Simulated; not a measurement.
# SrTiO3: S on a O site, part 2 of 4

What does S on a O site do to the electrons of SrTiO3 (I4/mcm host)? The defect is relaxed in a supercell and its densities are compared with the perfect crystal's.

DFT PBE, scalar-relativistic, plane waves, PAW.

### 3 Relaxing the defect cell

Atoms within 3.2 Å of the site are nudged at random by about 0.03 Å, and the nearest get small starting moments, so that symmetry and spin can break.

File input.yaml:

```yaml
crystal:
  lattice:
    - [5.511, -5.511, 0.0]
    - [5.511, 5.511, 0.0]
    - [0.0, 0.0, 7.796]
  atoms:
    - { symbol: Sr, position: [0.25, 0.25, 0.75] }
    - { symbol: Sr, position: [0.2550686688, 0.7459912922, 0.2512319243], spin: 0.5 }
    - { symbol: Sr, position: [0.7504821066, 0.2526565693, 0.2454406944], spin: 0.5 }
    - { symbol: Sr, position: [0.75, 0.75, 0.75] }
    - { symbol: Sr, position: [0.75, 0.25, 0.75] }
    - { symbol: Sr, position: [0.7440379782, 0.7478204413, 0.2523254934], spin: 0.5 }
    - { symbol: Sr, position: [0.2564530085, 0.2490184058, 0.2487014719], spin: 0.5 }
    - { symbol: Sr, position: [0.25, 0.75, 0.75] }
    - { symbol: Ti, position: [-0.0050101246, -0.0023735787, -0.0097592631], spin: 0.5 }
    - { symbol: Ti, position: [0.0, 0.5, 0.5] }
    - { symbol: Ti, position: [0.5, 0.0, 0.5] }
    - { symbol: Ti, position: [0.5, 0.5, 0.0] }
    - { symbol: Ti, position: [0.5, 0.0, 0.0] }
    - { symbol: Ti, position: [0.5, 0.5, 0.5] }
    - { symbol: Ti, position: [0.010096214, -0.0055088708, 0.4982085502], spin: 0.5 }
    - { symbol: Ti, position: [0.0, 0.5, 0.0] }
    - { symbol: S, position: [0.0030319054, 0.0018071849, 0.2518314802], spin: 0.5 }
    - { symbol: O, position: [0.0, 0.5, 0.75] }
    - { symbol: O, position: [0.5, 0.0, 0.75] }
    - { symbol: O, position: [0.5, 0.5, 0.25] }
    - { symbol: O, position: [0.5, 0.0, 0.25] }
    - { symbol: O, position: [0.5, 0.5, 0.75] }
    - { symbol: O, position: [0.0, 0.0, 0.75] }
    - { symbol: O, position: [0.0, 0.5, 0.25] }
    - { symbol: O, position: [0.75, 0.4951, 0.0] }
    - { symbol: O, position: [0.7505296066, 0.997028008, 0.503018105], spin: 0.5 }
    - { symbol: O, position: [0.25, 0.4951, 0.5] }
    - { symbol: O, position: [0.2509334169, 0.9948086391, -0.0045897531], spin: 0.5 }
    - { symbol: O, position: [0.004861518, 0.2486872504, 0.0038335198], spin: 0.5 }
    - { symbol: O, position: [0.0018510111, 0.7564922964, 0.5014882938], spin: 0.5 }
    - { symbol: O, position: [0.5049, 0.25, 0.5] }
    - { symbol: O, position: [0.5049, 0.75, 0.0] }
    - { symbol: O, position: [0.7515814862, 0.000479977, -0.0016186758], spin: 0.5 }
    - { symbol: O, position: [0.75, 0.5049, 0.5] }
    - { symbol: O, position: [0.2494248999, 0.0042836064, 0.5050173523], spin: 0.5 }
    - { symbol: O, position: [0.25, 0.5049, 0.0] }
    - { symbol: O, position: [0.4951, 0.25, 0.0] }
    - { symbol: O, position: [0.4951, 0.75, 0.5] }
    - { symbol: O, position: [0.999150698, 0.2511552975, 0.5058042519], spin: 0.5 }
    - { symbol: O, position: [0.9931957051, 0.7556554809, -0.0046309687], spin: 0.5 }
magnetization:
  spin_polarized: true
basis:
  ecutwfc: 420
  fft_grid_basis: typed
kpoints:
  mp_grid: { grid: [2, 2, 2] }
hamiltonian:
  xc: pbe
  pseudopotentials: { kind: paw }
scf:
  occupations: { method: gaussian, width: 0.05 }
output:
  forces: true
  stress: false
  eigenvalues: false
  bader: false
  write_density: false
  volumetric_format: npy
  populations: true
relax:
  adjacent_minimum: "off"
  max_steps: 30
  f_tol: 0.05
```

Command:

```sh
dft run input.yaml --threads 4 --pin off --max-ram 10240MiB --backend cpu --events-out ev --progress --plain --runs-dir out
```

Output:

```text
settings of this run that can trade accuracy for cost: output.eigenvalues: false. Do not mix this run's numbers with those of runs without the same settings; the input reference describes each key
Warning: RAYON_NUM_THREADS=4 ignored (pool sized by the plan → 4); use --threads N
Engine: dft, aarch64-unknown-linux-gnu
[... 3 set-up lines as earlier in the session ...]
Pseudopotential: S, paw, valence charge 6, recommended cutoff 420 eV (normal), S.paw
[... 2 set-up lines as earlier in the session ...]
  parameter kappa = 0.804
  parameter beta = 0.06672455060314922
  exchange = pbe_x(kappa = kappa, mu = beta*pi^2/3)
  correlation = pbe_c(beta = beta)
Crystal: 40 atoms, lattice volume = 473.547 Å³
Basis set: ecut = 420 eV, 9171 PW (Γ), exchange–correlation on 108×108×108 points (8 copies of the dense FFT grid, shifted against one another)
Bands: 204, of which v1, the nominal top of the filled ones, is band 160 counted from 1 (159 counted from 0)
Symmetry: 1 space group operations
Space group: P1 (ITA 1), of the structure as read, at distance tolerance 7.8e-5 Å
Magnetic group: BNS 1.1 (UNI 1), of the structure as read, at distance tolerance 7.8e-5 Å
k-points: 8
Non-local potential: Sr, projectors of the file, l = 0: 3, l = 1: 2, l = 2: 2
Non-local potential: Ti, projectors of the file, l = 0: 3, l = 1: 2, l = 2: 3, l = 3: 1
Non-local potential: S, projectors of the file, l = 0: 2, l = 1: 2, l = 2: 2
Non-local potential: O, projectors of the file, l = 0: 2, l = 1: 2, l = 2: 1
PAW form: soft (Blöchl's): semilocal exchange-correlation on the pseudo side does not see the compensation charge
PAW one-centre angular grid: Sr, 110 points (default); XC on 64 Gauss nodes
PAW one-centre angular grid: Ti, 590 points (default); XC on 64 Gauss nodes
PAW one-centre angular grid: S, 110 points (default); XC on 64 Gauss nodes
PAW one-centre angular grid: O, 110 points (default); XC on 64 Gauss nodes
Initial density: superposition of atomic densities (chi_scale 0.1, normalization cell, long waves kept (reshape's long-wave potential 0.16 eV rms))
Starting moments: Σ|m| = 7.5 μB on 15 of 40 sites
Initial wavefunctions: pseudopotential atomic-orbital guess
Functional: x = pbe(κ = 0.804, μ = 0.2195149727645171), c = pbe(β = 0.06672455060314922)
SCF iter   1: F=—  HF=-62347.670804 eV  |F-HF|=—  |Δ(HF+E_count)|=         —  Δρ=3.78e-2 (↑3.78e-2 ↓3.28e-2)  dr2=1.74e1  dr2_m=1.72e0  M=0.091 μB ∫|m|=1.398 μB  β_m=0.30  ethr=3.10e-3  ⟨swp⟩=7.2  Hψ=15637  notcnv=0  defer=126
Mixer restart at iter 1: flushing history
preconditioner: auto → Resta (q_TF=auto, 2.556 Å⁻¹)  ε∞=5.2  [insulator: Δε(μ)=0.058 eV  Ē_g=12.856 eV  σ=0.050 eV  W_gap=0.58  n_scr=146 (ndim 8)  ℏωp=26.4 eV  f_vac=0.000  D(μ)=4.02/eV (n_scr^D=18)  ε∞_Penn≈5.2]
spin=Collinear: Resta preconditioning applied to the charge; magnetization (m = ρ↑ − ρ↓) channel mixes plain (no charge-response kernel on spin).
SCF iter   2: F=—  HF=-62351.414240 eV  |F-HF|=—  |Δ(HF+E_count)|=    3.74e0  Δρ=2.51e-2 (↑2.26e-2 ↓2.51e-2)  dr2=7.61e0  dr2_m=9.82e-1  M=0.000 μB ∫|m|=1.000 μB  β_m=0.55  ethr=3.10e-3  ⟨swp⟩=2.1  Hψ=4451  notcnv=0  defer=613
SCF iter   3: F=—  HF=-62364.230148 eV  |F-HF|=—  |Δ(HF+E_count)|=    1.28e1  Δρ=8.75e-3 (↑7.44e-3 ↓8.75e-3)  dr2=9.87e-1  dr2_m=8.66e-2  M=0.000 μB ∫|m|=0.346 μB  β_m=0.65  ethr=2.38e-3  ⟨swp⟩=3.0  Hψ=5527  notcnv=0  defer=594
SCF iter   4: F=—  HF=-62365.362191 eV  |F-HF|=—  |Δ(HF+E_count)|=    1.13e0  Δρ=3.70e-3 (↑3.70e-3 ↓3.60e-3)  dr2=2.29e-1  dr2_m=2.84e-3  M=0.000 μB ∫|m|=0.094 μB  β_m=0.71  ethr=3.09e-4  ⟨swp⟩=3.2  Hψ=5892  notcnv=0  defer=561
SCF iter   5: F=—  HF=-62365.379931 eV  |F-HF|=—  |Δ(HF+E_count)|=         —  Δρ=2.29e-3 (↑2.29e-3 ↓2.19e-3)  dr2=9.36e-2  dr2_m=5.29e-4  M=0.000 μB ∫|m|=0.038 μB  β_m=0.71  ethr=7.15e-5  ⟨swp⟩=2.3  Hψ=5920  notcnv=0  defer=561
Mixer restart at iter 5: flushing history
SCF iter   6: F=—  HF=-62365.387193 eV  |F-HF|=—  |Δ(HF+E_count)|=   7.26e-3  Δρ=2.01e-3 (↑2.01e-3 ↓2.00e-3)  dr2=7.34e-2  dr2_m=1.30e-4  M=0.000 μB ∫|m|=0.019 μB  β_m=0.57  ethr=2.92e-5  ⟨swp⟩=2.1  Hψ=5974  notcnv=0  defer=561
SCF iter   7: F=—  HF=-62365.375455 eV  |F-HF|=—  |Δ(HF+E_count)|=   1.17e-2  Δρ=6.08e-4 (↑6.08e-4 ↓5.10e-4)  dr2=5.04e-3  dr2_m=9.50e-5  M=0.000 μB ∫|m|=0.016 μB  β_m=0.78  ethr=2.29e-5  ⟨swp⟩=2.0  Hψ=5041  notcnv=0  defer=561
SCF iter   8: F=—  HF=-62365.373819 eV  |F-HF|=—  |Δ(HF+E_count)|=   1.64e-3  Δρ=2.80e-4 (↑2.72e-4 ↓2.80e-4)  dr2=1.39e-3  dr2_m=1.86e-6  M=0.000 μB ∫|m|=0.002 μB  β_m=0.65  ethr=1.58e-6  ⟨swp⟩=2.0  Hψ=5184  notcnv=0  defer=561
SCF iter   9: F=—  HF=-62365.373674 eV  |F-HF|=—  |Δ(HF+E_count)|=   1.45e-4  Δρ=8.19e-5 (↑7.79e-5 ↓8.19e-5)  dr2=9.96e-5  dr2_m=1.75e-7  M=0.000 μB ∫|m|=0.001 μB  β_m=0.68  ethr=4.34e-7  ⟨swp⟩=2.0  Hψ=4954  notcnv=0  defer=561
SCF iter  10: F=—  HF=-62365.373704 eV  |F-HF|=—  |Δ(HF+E_count)|=   2.98e-5  Δρ=3.21e-5 (↑3.21e-5 ↓3.13e-5)  dr2=2.02e-5  dr2_m=1.52e-8  M=0.000 μB ∫|m|=0.000 μB  β_m=0.68  ethr=3.11e-8  ⟨swp⟩=2.0  Hψ=5206  notcnv=0  defer=561
SCF iter  11: F=-62365.373710 eV  HF=-62365.373713 eV  |F-HF|=2.60e-6  |Δ(HF+E_count)|=   8.92e-6  Δρ=1.50e-5 (↑1.50e-5 ↓1.47e-5)  dr2=4.60e-6  dr2_m=3.75e-9  M=0.000 μB ∫|m|=0.000 μB  ethr=6.31e-9  ⟨swp⟩=1.1  Hψ=8345  notcnv=0
WARN: the starting moments were not kept: the SCF closed with an absolute magnetisation of 1.1e-4 μB, where they sum to 7.5 μB in size (15 sites). That is at most 0.1 of that sum. Measured as dr2_m measures the in/out step, that magnetisation stands 7.6e-10 eV from none, at or under the dr2_threshold of 6.3e-5 eV: it is no larger than a step whose dr2_m would equal this threshold. The system may hold no moment; this SCF shows only that its start led to no more than that. To try another start: raise the starting moments (crystal.atoms[].spin, magnetization.per_species, magnetization.initial_magnetization, or on a non-collinear deck that types none of these the spinor_matrix: blocks that start its atoms; where the total moment is fixed, keep their sum and leave initial_magnetization as it is; typed ones take the place of any that the run laid by itself, positive ones on a crystal's lanthanoids without a Hubbard term where scf.initial_density.shell_occupations: [] is typed) or, if the notice of its spin-set hold's release reads "site moments contracting" or "site moments show no strong build", lengthen the hold (scf.mixing.spin_hold: { on: { confirm: 4 } }). Each may lead to a state that holds a moment. A second SCF, from the converged charge density, with the starting moments and any scf.initial_density.shell_occupations laid on it anew, would have followed, and was not run: the deck does not ask for one (magnetization.retry_lost_moments is false, the default). To let it run, set magnetization.retry_lost_moments: true and run the deck again, where that key's refused combinations let it; where memory then withholds it, that run's warning says so.
SCF 1 converged in 11 iterations: F = -62365.373710 eV  dr2 = 4.60e-6
relax step   1: F+E_penalty+E_count = -62365.37371000 eV  Δ(F+E_penalty+E_count) = +0.000e0 eV  max|allowed force component| = 9.034e0 eV/Å  Δτ_max = 0.0000 Å  (11 SCF iters, dr2 threshold 6.25e-5 eV, accepted)
[... 17 lines left out ...]
relax step   2: F+E_penalty+E_count = -62366.48611611 eV  Δ(F+E_penalty+E_count) = -1.112e0 eV  max|allowed force component| = 1.398e0 eV/Å  Δτ_max = 0.1933 Å  (8 SCF iters, dr2 threshold 1.00e-4 eV, accepted)
[... 29 lines left out ...]
relax step   4: F+E_penalty+E_count = -62367.28772612 eV  Δ(F+E_penalty+E_count) = -2.553e-1 eV  max|allowed force component| = 5.043e-1 eV/Å  Δτ_max = 0.2000 Å  (10 SCF iters, dr2 threshold 2.04e-5 eV, accepted)
[... 25 lines left out ...]
relax step   6: F+E_penalty+E_count = -62367.61848459 eV  Δ(F+E_penalty+E_count) = -8.320e-2 eV  max|allowed force component| = 5.846e-1 eV/Å  Δτ_max = 0.2000 Å  (7 SCF iters, dr2 threshold 1.00e-4 eV, accepted)
[... 23 lines left out ...]
relax step   8: F+E_penalty+E_count = -62367.64860473 eV  Δ(F+E_penalty+E_count) = -7.819e-6 eV  max|allowed force component| = 5.084e-2 eV/Å  Δτ_max = 0.0000 Å  (7 SCF iters, accepted)
[... 13 lines left out ...]
relax step   9: F+E_penalty+E_count = -62367.65098241 eV  Δ(F+E_penalty+E_count) = -2.378e-3 eV  max|allowed force component| = 1.385e-2 eV/Å  Δτ_max = 0.0281 Å  (9 SCF iters, accepted)
SCF converged after 9 iterations
Magnetization: 0.0000 μB (160.0000 up, 160.0000 down)
Absolute magnetization: 0.0000 μB (∫|ρ↑−ρ↓|, with the PAW one-centre terms)
Spin contamination: 0.0000 ħ² per cell (⟨S²⟩ above its minimum at these occupations)
Per-site moments (μB) at R_I (Å): [(2.2339696367227632e-10, 1.0590362267241011), (1.7088721126252966e-8, 1.0590495903635064), (1.7145796649102635e-10, 1.0661873129505661), (8.352865662833583e-9, 1.0281867747354176), (-6.425369627967125e-9, 0.9745774067359396), (-1.21070503837108e-8, 1.0352376625652542), (1.1241753734263657e-8, 1.053837356566538), (-2.2610710653442594e-9, 1.0529810262685024), (2.669220839782219e-8, 0.7546928899151487), (8.033152006511655e-9, 0.7508290765255446), (1.551907417207263e-8, 0.7667124548892893), (-3.6281961334215134e-9, 0.7710200471000678), (7.257596864845715e-9, 0.7672913878077815), (-1.6881573736008632e-9, 0.771264583024673), (3.3945629362907705e-9, 0.7547198226311103), (2.867709985316197e-9, 0.7518636754513499), (-2.5452609305304153e-8, 0.9080425594375162), (5.3410930896234e-9, 0.7882797899490154), (7.33215182147446e-9, 0.7873390946934821), (-2.2148345848445868e-9, 0.793178644379341), (4.3828375315457927e-10, 0.8070492971568675), (3.689364210981711e-11, 0.7982860456724676), (1.5748463064049232e-8, 0.7585549730448996), (5.588236397668153e-9, 0.8014883105748138), (-4.2765305214225e-9, 0.7937753603428026), (-6.938075600591379e-8, 0.7667124548892893), (-3.419873511471242e-10, 0.8020574925055547), (-2.5427794215277905e-8, 0.7706017412593279), (-4.79859222554332e-10, 0.7518636754513499), (-1.791277980847453e-8, 0.7547198226311103), (-1.8313645704468776e-9, 0.771264583024673), (1.1408675383063413e-9, 0.7846713432982793), (-2.5850772143935397e-8, 0.7672913878077815), (-2.054435496982971e-9, 0.7934604775623352), (2.2596834339569533e-9, 0.7702153618062417), (9.07954315009989e-10, 0.8024734131469315), (7.431449538594347e-9, 0.7710200471000678), (3.0183760570474713e-9, 0.7838577595878338), (-2.754886846504228e-8, 0.7508290765255446), (-1.311097600392377e-8, 0.7546928899151487)]
Free energy (F): -62367.650982 eV
Harris-Foulkes:  -62367.650982 eV  (|F-HF|=1.68e-8)
Internal energy: -62367.650982 eV  (E = F + TS)
E sigma→0 (E₀):  -62367.650982 eV
Fermi energy:    11.416205 eV
--- Per-component energies (eV) ---
  E_band       = -1523.450746
  E_kinetic    = 8355.352341
  E_local      = -18835.944598  (includes V_loc(G=0)·N_el)
  E_nonlocal   = 2772.169816
  E_hartree    = 6631.047178
  E_xc         = -4006.189248
  E_vxc        = -4586.295879  (∫ρ·V_xc dr)
  E_paw        = -34157.366218  (= ΣΔE_a)
  E_vpaw       = -2490.883999  (= ΣTr[D̂ρ^β])
  E_aug_tail   = 0.057283  (compensation charges beyond the density's cutoff)
  E_ewald      = -23126.777537
  E_smearing   = -0.000000  (= −TS)
  E_closure    = -0.000000  (closes the sum)
  Σ components = -62367.650982   (vs F -62367.650982, Δ=0.00e0)
--- Forces (eV/Å), atoms counted from 1 ---
  atom   1  Sr    -0.00623276    -0.00109229     0.00117849
  atom   2  Sr     0.00016520     0.00602165     0.00155010
  atom   3  Sr     0.00433350     0.00230836     0.00070653
  atom   4  Sr     0.00222207    -0.00541269    -0.00196377
  atom   5  Sr    -0.00008935    -0.00018529     0.00044871
  atom   6  Sr    -0.00828943     0.00179836     0.00497174
  atom   7  Sr    -0.00003464     0.00273541    -0.00270085
  atom   8  Sr     0.00257454     0.00190844    -0.00097787
  atom   9  Ti     0.00296561     0.00806703     0.00607953
  atom  10  Ti     0.00095992    -0.00134002    -0.00247639
  atom  11  Ti     0.00070461    -0.00351323     0.00147157
  atom  12  Ti     0.00231299     0.00208963    -0.00057938
  atom  13  Ti     0.00298933    -0.00341136    -0.00198551
  atom  14  Ti     0.00445189    -0.00165202    -0.00202448
  atom  15  Ti    -0.00116263     0.01101051     0.00126204
  atom  16  Ti    -0.00515047    -0.00150159    -0.00298177
  atom  17  S      0.00335649     0.00180181    -0.01384927
  atom  18  O     -0.00254077    -0.00130163     0.00130383
  atom  19  O     -0.00160137     0.00562871    -0.00030529
  atom  20  O      0.00003008     0.00060850     0.00139500
  atom  21  O      0.00195897    -0.00336791    -0.00007885
  atom  22  O      0.00020913    -0.00093721    -0.00016958
  atom  23  O      0.01062649     0.00331243    -0.00141527
  atom  24  O     -0.00341017    -0.00289131    -0.00097220
  atom  25  O      0.00044148     0.00249489    -0.00038082
  atom  26  O     -0.00292005     0.00597361     0.00279461
  atom  27  O      0.00165749     0.00141440     0.00016144
  atom  28  O      0.00090986    -0.00412606    -0.00217579
  atom  29  O     -0.00194448     0.00267117    -0.00015782
  atom  30  O     -0.00637737    -0.00746512     0.00721402
  atom  31  O     -0.00401619    -0.00255287     0.00334083
  atom  32  O     -0.00032294    -0.00282026     0.00468841
  atom  33  O      0.00230868    -0.00102763    -0.00067073
  atom  34  O      0.00197377     0.00248152    -0.00108015
  atom  35  O      0.00260330    -0.00543292     0.00011093
  atom  36  O      0.00066900    -0.00049042    -0.00142467
  atom  37  O     -0.00110349    -0.00442162    -0.00060177
  atom  38  O      0.00152549    -0.00008947    -0.00070594
  atom  39  O     -0.00321950    -0.00321437     0.00335709
  atom  40  O     -0.00351485    -0.00414536    -0.00240745
  max |Σ_I F_I| component: 6.62e-5 eV/Å
--- Relaxed structure (9 steps of the walk, 9 accepted, 0 SCFs on fresh bases) ---
  F+E_penalty+E_count = -62367.65098241 eV   max|allowed force component| = 1.385e-2 eV/Å
  atoms:
    - { symbol: Sr, position: [0.25486117105731865, 0.2535331696591334, 0.7486688188175339] }
    - { symbol: Sr, position: [0.2717925542721923, 0.7298434315207502, 0.24914741847354432] }
    - { symbol: Sr, position: [0.7525362689224508, 0.24239420522821425, 0.24857465895956035] }
    - { symbol: Sr, position: [0.7398271365307553, 0.7391057256043924, 0.7491666296614655] }
    - { symbol: Sr, position: [0.7367584267157036, 0.2570894014620868, 0.7481843995912331] }
    - { symbol: Sr, position: [0.7385773066391261, 0.7351549603297731, 0.24845024791466033] }
    - { symbol: Sr, position: [0.25416497068730165, 0.2480315569760688, 0.24843041087110515] }
    - { symbol: Sr, position: [0.2638267540097324, 0.7375659927599962, 0.7495058442652396] }
    - { symbol: Ti, position: [0.0090708380109457, -0.010266365760861072, -0.03141789329369327] }
    - { symbol: Ti, position: [0.0022754559266553454, 0.49292880919612553, 0.49569919838225773] }
    - { symbol: Ti, position: [0.507327660058511, -0.006851995149848467, 0.499768787967473] }
    - { symbol: Ti, position: [0.502022734954195, 0.49092334427881773, -0.0014782853514342558] }
    - { symbol: Ti, position: [0.5074447057484875, -0.0069219174555438245, -0.00477050070802827] }
    - { symbol: Ti, position: [0.502059714130985, 0.49083006675823526, 0.49737122104351134] }
    - { symbol: Ti, position: [0.009509628826405547, -0.010730300417477998, 0.5320138291028774] }
    - { symbol: Ti, position: [0.002191896586069525, 0.49140233400526523, -0.004323649443443994] }
    - { symbol: S, position: [0.011065945882663575, -0.03485526162029697, 0.2506853113086413] }
    - { symbol: O, position: [0.0017918871455755436, 0.46905346605573955, 0.7515737184454518] }
    - { symbol: O, position: [0.512073939967763, -0.014452095764169698, 0.7505582349177757] }
    - { symbol: O, position: [0.5031757875519298, 0.4854886876578549, 0.2507849001874806] }
    - { symbol: O, position: [0.48049575049082066, 0.010926356951056315, 0.25088038317036265] }
    - { symbol: O, position: [0.4988597154969295, 0.5094580706339836, 0.7509995817798784] }
    - { symbol: O, position: [-0.021704070651580833, 0.07392220770147392, 0.750386597374651] }
    - { symbol: O, position: [-0.0016478479842251814, 0.5449033659919034, 0.25197652897742784] }
    - { symbol: O, position: [0.7486345061906858, 0.5027398109011556, 0.0006719157270382338] }
    - { symbol: O, position: [0.7453624263142283, 1.007799017310532, 0.500431938775007] }
    - { symbol: O, position: [0.2512399124248864, 0.5087125534762952, 0.49851950209879337] }
    - { symbol: O, position: [0.24838723283023867, 1.0028907289132851, -0.034363809645775775] }
    - { symbol: O, position: [0.0033167173342834866, 0.26043749222885715, 0.032380117927341676] }
    - { symbol: O, position: [-0.003901136468666855, 0.756419403296682, 0.5586742654927885] }
    - { symbol: O, position: [0.49425048606742905, 0.25151064671710577, 0.5121399621678729] }
    - { symbol: O, position: [0.5007478096792886, 0.7497615655438756, 0.01321021466839916] }
    - { symbol: O, position: [0.7456017735787805, 0.007554875921581827, 0.0009897600255687374] }
    - { symbol: O, position: [0.7485196705466008, 0.5028400944027038, 0.5025188611338441] }
    - { symbol: O, position: [0.24870870618070956, 0.0020913953080800435, 0.5360044638745677] }
    - { symbol: O, position: [0.2510889982001641, 0.5080503496923499, 0.004507277258814391] }
    - { symbol: O, position: [0.4947421060447333, 0.25137694030519814, -0.010477599933134773] }
    - { symbol: O, position: [0.5009980478954946, 0.7496975848522692, 0.4879556794347971] }
    - { symbol: O, position: [1.0037343023365894, 0.2608865946627425, 0.46929027099857284] }
    - { symbol: O, position: [0.9958982085678421, 0.7567557295646132, -0.05698673592002762] }
--- Löwdin populations: 40 sites ---
  site symbol       q [e]    m [muB]
     0     Sr      8.2635    -0.0000
     1     Sr      8.2760     0.0000
     2     Sr      8.2722    -0.0000
     3     Sr      8.2647     0.0000
     4     Sr      8.2625     0.0000
     5     Sr      8.2746    -0.0000
     6     Sr      8.2725     0.0000
     7     Sr      8.2662    -0.0000
     8     Ti     10.9298     0.0000
     9     Ti     10.8074     0.0000
    10     Ti     10.8141     0.0000
    11     Ti     10.8300    -0.0000
    12     Ti     10.8153     0.0000
    13     Ti     10.8300    -0.0000
    14     Ti     10.9322     0.0000
    15     Ti     10.8082     0.0000
    16      S      6.6788    -0.0000
    17      O      6.8576     0.0000
    18      O      6.8452     0.0000
    19      O      6.8827     0.0000
    20      O      6.9059    -0.0000
    21      O      6.9040    -0.0000
    22      O      6.7727     0.0000
    23      O      6.9019     0.0000
    24      O      6.8762    -0.0000
    25      O      6.8487    -0.0000
    26      O      6.8814    -0.0000
    27      O      6.8463    -0.0000
    28      O      6.8430     0.0000
    29      O      6.8379    -0.0000
    30      O      6.8585    -0.0000
    31      O      6.8930     0.0000
    32      O      6.8503    -0.0000
    33      O      6.8766    -0.0000
    34      O      6.8461     0.0000
    35      O      6.8829    -0.0000
    36      O      6.8558     0.0000
    37      O      6.8896     0.0000
    38      O      6.8383    -0.0000
    39      O      6.8376    -0.0000
  spilling = 0.008030 (of n_electrons = 320.000000)
settings of this run that can trade accuracy for cost: output.eigenvalues: false. Do not mix this run's numbers with those of runs without the same settings; the input reference describes each key
```

Run time: 9.6 min. Hardware: 4 threads of Arm Neoverse N1, shared host; peak memory 2.8 GiB.

| step | energy from step 1 (eV) | largest force component (eV/Å) |
| --- | --- | --- |
| 1 | 0.000 | 9.034 |
| 2 | -1.112 | 1.398 |
| 3 | -1.659 | 0.572 |
| 4 | -1.914 | 0.504 |
| 5 | -2.162 | 0.583 |
| 6 | -2.245 | 0.585 |
| 7 | -2.275 | 0.051 |
| 8 | -2.275 | 0.051 |
| 9 | -2.277 | 0.014 |

(Continued in part 3 of 4.)
